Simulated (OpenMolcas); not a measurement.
# Hf³⁺ among point charges: CASSCF and CASPT2 levels and susceptibility

How does a field of 6 point charges split the states of Hf³⁺, and what χT follows?

Method: state-averaged CASSCF and CASPT2, spin-orbit coupling by RASSI with atomic mean-field integrals. Code: OpenMolcas 26.06.

## Step 1: The atom as given

| Property | Result |
| --- | --- |
| Species | Hf³⁺ (hafnium, Z = 72, 69 electrons) |
| Basis | ANO-RCC-VDZP [7s6p4d2f1g], 68 functions |
| Scalar Hamiltonian | DKH2, point nucleus |
| Inactive shells | 1s 2s 2p 3s 3p 3d 4s 4p 4d 4f 5s 5p |
| Active space | 1 electron in 5 orbitals (5d) |
| Some configurations of this space | 5d |
| Orbitals | optimised for each spin and parity, averaged over all roots |

The outer shells:

5d
```
5d [↑ ][  ][  ][  ][  ]
```

The ion sits among 6 point charges of -1.7 e arranged as an octahedron (Oh), 2.01 Å from the ion.

The work runs as a chain of OpenMolcas steps in one folder; each step below is one input file. Labels, J, g values, rates, χT and fits are worked out afterwards by a script from the matrices that RASSI stores. The input lists half of the charges; inversion (Group=XYZ) makes the rest.

## Step 2: One- and two-electron integrals

Input file a.inp:

```
&GATEWAY
Coord
1

Hf 0.0 0.0 0.0
Basis=ANO-RCC-VDZP
Group=XYZ
NoMove
AngMom=0.0 0.0 0.0
AMFI
XField
3 Angstrom 0
2.010000 0.000000 0.000000 -1.700000
0.000000 2.010000 0.000000 -1.700000
0.000000 0.000000 2.010000 -1.700000
&SEWARD
```

Standard output:

```text
Basis set label: HF.ANO-RCC...7S6P4D2F1G.

      Electronic valence basis set:
      ------------------
      Associated Effective Charge  72.000000 au
      Associated Actual Charge     72.000000 au
      Nuclear Model: Point charge

      Shell  nPrim  nBasis  Cartesian Spherical Contaminant
         s      24       7        X
         p      21       6        X
         d      15       4                 X
         f      11       2                 X
         g       4       1                 X
                  Relativistic Douglas-Kroll-Hess integrals:
                    - DKH order of Hamiltonian: 2
                    - DKH order of Properties : 0
                  Atomic mean-field integrals
```

## Step 3: Reference wave functions, doublets of even parity, 5 roots

Input file a.inp:

```
&RASSCF
FileOrb=start.orb
Symmetry=1
Spin=2
nActEl=1 0 0
Inactive=15 19
Ras2=5 0
CIRoot=5 5 1
SDav=5
CIMx=300
Iter=120 100
PrWF=0.3
OrbListing=Nothing
MaxOrb=0
>>> COPY $Project.JobIph JOB001
```

start.orb holds the contracted functions of the basis, ordered by shell, or the orbitals of the step before.

Standard output:

```text
Wave function specifications:
      -----------------------------

      Number of closed shell electrons          68
      Number of electrons in active shells       1
      Max number of holes in RAS1 space          0
      Max nr of electrons in RAS3 space          0
      Number of inactive orbitals               34
      Number of active orbitals                  5
      Number of secondary orbitals              29
      Spin quantum number                      0.5
      State symmetry                             1
Orbital specifications:
      -----------------------

      Symmetry species                           1   2
                                                ag  au
      Frozen orbitals                            0   0
      Inactive orbitals                         15  19
      Active orbitals                            5   0
      RAS1 orbitals                              0   0
      RAS2 orbitals                              5   0
      RAS3 orbitals                              0   0
      Secondary orbitals                        16  13
      Deleted orbitals                           0   0
      Number of basis functions                 36  32
      Number of CSFs                             5
      Number of root(s) required                 5
      Iter CI   SX   CI       RASSCF       Energy    max ROT     max BLB   max BLB  Level Ln srch  Step   QN
          iter iter root      energy       change     param      element    value   shift minimum  type update
 Nr of preliminary CI iterations:   1
      Total energies have been shifted. Add               -15000.00 au
        1   1    6    0   -70.57612248    0.00E+00   7.66E-02   19  22 2  1.02E-01*  1.05   0.00    SX    NO
        2   1    6    0   -70.59139321   -1.53E-02*  3.91E-02   11  27 2 -7.39E-02*  1.07   0.00    SX    NO
        3   1    5    0   -70.59543503   -4.04E-03*  2.83E-02   13  29 2  4.38E-02*  1.07   0.00    SX    NO
        4   1    5    0   -70.59687911   -1.44E-03*  1.40E-02   11  27 2 -3.46E-02*  1.07   0.00    SX    NO
        5   1    5    0   -70.59745918   -5.80E-04*  8.99E-03   13  29 2  2.35E-02*  1.07   0.68    QN   YES
        6   1    5    0   -70.59783227   -3.73E-04*  1.10E-02   11  27 2  3.34E-03*  1.07   1.35    QN   YES
        7   1    5    0   -70.59791239   -8.01E-05*  5.49E-03   13  29 2 -1.35E-03*  1.07   1.35    QN   YES
        8   1    4    0   -70.59792418   -1.18E-05*  7.67E-04   13  29 2 -6.87E-04*  1.07   1.15    QN   YES
        9   1    4    0   -70.59792478   -5.99E-07* -5.67E-05   19  22 2 -2.52E-04*  1.07   1.22    QN   YES
       10   1    4    0   -70.59792484   -5.85E-08*  3.93E-05   19  22 2 -6.10E-05   1.07   1.27    QN   YES
       11   1    3    0   -70.59792485   -6.97E-09   2.07E-05   13  29 2  1.83E-05   1.07   1.20    QN   YES
      Convergence after 11 iterations
       12   1    3    0   -70.59792485   -6.18E-10   2.07E-05   19  22 2  4.82E-06   1.07   1.20    QN   YES
      Natural orbitals and occupation numbers for root  1
      sym 1:   0.000000   0.000000   0.000000   1.000000  -0.000000
      Natural orbitals and occupation numbers for root  2
      sym 1:   1.000000   0.000000  -0.000000   0.000000  -0.000000
      Natural orbitals and occupation numbers for root  3
      sym 1:  -0.000000   1.000000   0.000000  -0.000000  -0.000000
::    RASSCF root number  1 Total energy: -15070.65159801
::    RASSCF root number  2 Total energy: -15070.65159801
::    RASSCF root number  3 Total energy: -15070.65159801
::    RASSCF root number  4 Total energy: -15070.51741511
::    RASSCF root number  5 Total energy: -15070.51741511
```

## Step 4: RASSI: spin-orbit coupling between the states

Input file a.inp:

```
&RASSI
NrOfJobIphs=1 5
1 2 3 4 5
IphNames
JOB001
EJob
SpinOrbit
DIPRint=1.0
SOCoupling=1000.0
Subsets=2
Property=9
'ANGMOM' 1 'ANGMOM' 2 'ANGMOM' 3 'MLTPL  1' 1 'MLTPL  1' 2 'MLTPL  1' 3
'AMFI' 1 'AMFI' 2 'AMFI' 3
SOProperty=3
'ANGMOM' 1 'ANGMOM' 2 'ANGMOM' 3
```

Standard output:

```text
SPIN-FREE ENERGIES:
  (Shifted by EMIN (a.u.) =     -15070.6515980089)

 SF State       Relative EMIN(au)   Rel lowest level(eV)    D:o, cm**(-1)      L_eff

     1             0.0000000000        0.0000000000              0.0000         2.0
     2             0.0000000000        0.0000000000              0.0000         2.0
     3             0.0000000000        0.0000000000              0.0000         2.0
     4             0.1341829028        3.6513027968          29449.7431         2.0
     5             0.1341829028        3.6513027968          29449.7431         2.0
     Dipole printing threshold changed to   1.00000000E+00
Eigenvalues of complex Hamiltonian:
   -----------------------------------
  (Shifted by EMIN (a.u.) =     -15070.6515980089)

 SO State       Relative EMIN(au)   Rel lowest level(eV)    D:o, cm**(-1)     J-value

     1            -0.0036618588        0.0000000000              0.0000         1.6
     2            -0.0036618588        0.0000000000              0.0000         1.2
     3            -0.0036618588        0.0000000000              0.0000         1.7
     4            -0.0036618588        0.0000000000              0.0000         1.2
     5             0.0059548038        0.2616827195           2110.6135         1.9
     6             0.0059548038        0.2616827195           2110.6135         1.9
     7             0.1348673597        3.7695720710          30403.6492         1.9
     8             0.1348673597        3.7695720710          30403.6492         1.9
     9             0.1348673597        3.7695720710          30403.6492         1.5
    10             0.1348673597        3.7695720710          30403.6492         1.5
Weights of the five most important spin-orbit-free states for each spin-orbit state.

 SO State  Total energy (au)           Spin-free states, spin, and weights
 -------------------------------------------------------------------------------------------------------
    1        -0.003662       3 0.5  0.6394    1 0.5  0.2129    2 0.5  0.1427    5 0.5  0.0046    4 0.5  0.0004
    2        -0.003662       2 0.5  0.5443    1 0.5  0.4200    3 0.5  0.0308    4 0.5  0.0045    5 0.5  0.0004
    3        -0.003662       3 0.5  0.6514    1 0.5  0.2403    2 0.5  0.1034    5 0.5  0.0047    4 0.5  0.0002
    4        -0.003662       2 0.5  0.5363    1 0.5  0.4536    3 0.5  0.0051    4 0.5  0.0048    5 0.5  0.0001
    5         0.005955       2 0.5  0.3333    1 0.5  0.3333    3 0.5  0.3333    4 0.5  0.0000    5 0.5  0.0000
    6         0.005955       2 0.5  0.3333    1 0.5  0.3333    3 0.5  0.3333    4 0.5  0.0000    5 0.5  0.0000
    7         0.134867       5 0.5  0.9951    3 0.5  0.0032    2 0.5  0.0010    1 0.5  0.0007    4 0.5  0.0000
    8         0.134867       5 0.5  0.9951    3 0.5  0.0032    2 0.5  0.0010    1 0.5  0.0007    4 0.5  0.0000
    9         0.134867       4 0.5  0.9951    1 0.5  0.0026    2 0.5  0.0023    3 0.5  0.0000    5 0.5  0.0000
   10         0.134867       4 0.5  0.9951    1 0.5  0.0026    2 0.5  0.0023    3 0.5  0.0001    5 0.5  0.0000
 -------------------------------------------------------------------------------------------------------
```

These steps took 2.4 s in all on 1 thread, shared host.

Spin-free states, with their symmetry labels:

```csv
state,degeneracy,E (cm-1),free-ion L (%)
2T2,3,0,D (100)
2E,2,29450,D (100)
```

With spin-orbit coupling:

```csv
E (cm-1),Degeneracy,Label,2S+1,g
0.0,4,Γ8,2,
2111,2,Γ7,2,2.00 2.00 2.00
30404,4,Γ8,2,
```

Principal g values are given for doublets only; a zero marks a field direction without first-order Zeeman splitting.

Powder χT (cm³ K/mol): 0.01 at 2 K, 0.01 at 5 K, 0.01 at 10 K, 0.01 at 20 K, 0.02 at 50 K, 0.03 at 100 K, 0.04 at 150 K, 0.06 at 200 K, 0.07 at 250 K, 0.08 at 300 K.

A ligand-field fit to the states below 45000 cm-1 gives 10Dq = 29450 cm-1, the gap between the two states.

Orbitals of the lowest block (energies include the constant potential of the surroundings):

```csv
shell,space,energy (hartree),mean occupation,⟨r²⟩ (bohr²)
1s,inactive,-2407.9807,2.000,0.000463
2s,inactive,-415.7286,2.000,0.00755
2p,inactive,-366.0814,6.000,0.00621
3s,inactive,-95.6519,2.000,0.0495
3p,inactive,-80.4450,6.000,0.0500
3d,inactive,-61.7776,10.000,0.0419
4s,inactive,-19.0836,2.000,0.248
4p,inactive,-13.9757,6.000,0.281
4d,inactive,-7.1210,10.000,0.334
4f,inactive,0.4888,14.000,0.553
5s,inactive,-1.2965,2.000,1.49
5p,inactive,0.0553,6.000,2.00
5d,RAS2,,1.000,6.46
```

## Step 5: CASPT2: IPEA 0.25, imaginary shift 0.1 (closed shells correlated: 4f 5s 5p)

Input file a.inp:

```
>>> COPY JOB001 $Project.JobIph
&CASPT2
Multistate=5 1 2 3 4 5
NoMult
Frozen=14 9
IPEA=0.25
Imaginary=0.1
MaxIter=60
WThr=0.0 0.3 0.05
PrWF=0.5
NoMix
```

Standard output:

```text
Orbital specifications:
      -----------------------

      Symmetry species                           1   2
                                                ag  au
      Frozen orbitals                           14   9
      Inactive orbitals                          1  10
      Active orbitals                            5   0
      Secondary orbitals                        16  13
      Deleted orbitals                           0   0
      Number of basis functions                 36  32
Type of calculation                        SS-CASPT2
      Fock operator                              state-specific
      IPEA shift                                 0.25
      Real shift                                 0.00
      Imaginary shift                            0.10
      The input orbitals will be transformed to quasi-canonical
Reference energy:      -15070.6515980089
      E2 (Non-variational):      -0.9061128554
      Shift correction:          -0.0001620885
      E2 (Variational):          -0.9062749438
      Total energy:          -15071.5578729528
      Residual norm:              0.0000002241
      Reference weight:           0.90439
      Contributions to the CASPT2 correlation energy
      Active & Virtual Only:          0.0000000108
      One Inactive Excited:          -0.0308922768
      Two Inactive Excited:          -0.8752205894
Reference energy:      -15070.6515980089
      E2 (Non-variational):      -0.9061126948
      Shift correction:          -0.0001620887
      E2 (Variational):          -0.9062747835
      Total energy:          -15071.5578727925
      Residual norm:              0.0000002239
      Reference weight:           0.90439
      Contributions to the CASPT2 correlation energy
      Active & Virtual Only:          0.0000000108
      One Inactive Excited:          -0.0308902465
      Two Inactive Excited:          -0.8752224591
::    CASPT2 Root  1     Total energy: -15071.55787295
::    CASPT2 Root  2     Total energy: -15071.55787279
::    CASPT2 Root  3     Total energy: -15071.55787430
::    CASPT2 Root  4     Total energy: -15071.42695057
::    CASPT2 Root  5     Total energy: -15071.42693041
```

Time for this run: 1.1 s (1 thread, shared host).

SS-CASPT2: lowest energy less the reference's lowest, -0.9063 hartree; reference weights 0.904.

Spin-free states, with their symmetry labels:

```csv
state,degeneracy,E (cm-1),free-ion L (%)
2T2,3,0,D (100)
2E,2,28736,D (100)
```

With spin-orbit coupling:

```
E (cm-1)  Degeneracy  Label  2S+1               g
       0           4     Γ8     2                
    2110           2     Γ7     2  2.00 2.00 2.00
   29700           4     Γ8     2
```

Powder χT (cm³ K/mol): 0.01 at 2 K, 0.01 at 5 K, 0.01 at 10 K, 0.01 at 20 K, 0.02 at 50 K, 0.03 at 100 K, 0.05 at 150 K, 0.06 at 200 K, 0.07 at 250 K, 0.08 at 300 K.

A ligand-field fit to the states below 45000 cm-1 gives 10Dq = 28736 cm-1, the gap between the two states.

## Step 6: The methods side by side

A. CASSCF
B. SS-CASPT2, IPEA 0.25, imaginary shift 0.1 (closed shells correlated: 4f 5s 5p)

```csv
method,ground state,first state of that spin (cm-1),first gap with spin-orbit (cm-1),χT at 300 K
A,2T2,2E 29450,2110.6,0.08
B,2T2,2E 28740,2114.2,0.08
```

## Step 7: Summary of results

| quantity | value |
| --- | --- |
| method | SS-CASPT2, IPEA 0.25, imaginary shift 0.1 (closed shells correlated: 4f 5s 5p) |
| spin-free ground state | 2T2, 3-fold in its orbital part |
| first state of the same spin within the active space | 2E at 28700 cm⁻¹ |
| lowest level | 4-fold Γ8 |
| next level | 2114.2 cm⁻¹ |
| χT at 300 K | 0.08 cm³ K/mol |
| effective moment at 300 K | 0.80 μB |

Cost by method:

```csv
method,time of its own steps,time with the reference
A. CASSCF,2.4 s,2.4 s
"B. SS-CASPT2, IPEA 0.25, imaginary shift 0.1, +4f 5s 5p",1.1 s,3.5 s
```

Times are of one thread on a shared host.

The spin-free ground state (2T2) comes to 100 % from free-ion D terms and keeps the highest spin of the shell. χT at 300 K is 0.08, against 0.38 cm³ K/mol for the spin alone, so orbital moment lowers it. A ligand-field fit to the states below 45000 cm-1 gives 10Dq = 28736 cm-1, the gap between the two states. The field of point charges can differ much from that of real complexes. This is an electrostatic model: the charges have no orbitals.
